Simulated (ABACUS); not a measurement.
# CSO under changes of volume

One of the cells (25.353 Å³/atom); the others are scaled copies at fixed shape and fractional positions:

```xyz
3
Lattice="3.2940 1.9018 2.0235 -3.2940 1.9018 2.0235 0.0000 -3.8036 2.0235" Properties=species:S:1:pos:R:3 pbc="T T T"
S     0.0000    0.0000    3.2842
O     0.0000    0.0000    6.0189
C     0.0000    0.0000    4.8425
```

The cell comes from a database or a generator and needn't be the stable form of this composition.

- Program: ABACUS 3.10.1
- Functional: PBE
- Potentials or basis: PseudoDojo NC SR 0.4.1 PBE standard
- Cutoff: 1361 eV
- Density cutoff: 5442 eV
- Basis: DZP LCAO (the cutoffs set its grid)
- k mesh: 7 × 7 × 7
- Occupations: fermi-dirac, width 0.05 eV
- Spin: no spin polarisation

```csv
volume (Å³/atom),energy over the lowest point (meV/atom),pressure (GPa),gap on the mesh (eV),largest force (eV/Å)
23.831,?,?,?,?
24.338,39.76,6.2,5.10,3.350
24.845,22.85,4.5,5.05,2.442
25.353,10.87,3.1,5.00,1.737
25.860,3.39,1.7,4.95,1.165
26.367,0.00,0.5,4.89,0.629
26.874,0.36,-0.7,4.84,0.776
```

What does the run at 23.831 Å³/atom give?

Energy over the lowest point 62.08 meV/atom; pressure 8.0 GPa; gap on the mesh 5.16 eV; largest force 4.319 eV/Å.

Worked out: A Birch-Murnaghan fit of order 3 (a polynomial in V^(-2/3)) to the other rows has its minimum at 26.57 Å³/atom with B0 = V·E''(V) = 60 GPa and B' = 3.8 at fixed shape and positions, which overstates the stiffness. It gives 62.07 meV/atom at 23.831 Å³/atom, against the run's 62.08, and -dE/dV = 8.0 GPa, against 8.0. A straight line through the other rows of the gap, of slope -2.64 eV per unit of ln V, extrapolates to 5.16 eV, against the run's 5.16.

Energies are extrapolated to zero smearing.

Caveats: the atomic orbitals were generated for these runs and aren't a published set; an odd mesh through Γ misses points on the zone boundary, where band edges often lie; the basis of atomic orbitals isn't converged, which shifts pressures, moduli and gaps; forces of over 1 eV/Å show positions far from the minimum, so gaps and moduli don't describe the material at rest (some runs).

Time and hardware: 7 timed runs behind this (PBE equation of state; inputs of 3 atoms) took 5.3 to 5.6 s of wall time each (median 5.5 s), on 4 MPI ranks of AMD EPYC 7B13 (Zen 3). Launch command: `OMP_NUM_THREADS=1 mpirun -np 4 abacus > log`. The hosts were shared with other jobs.
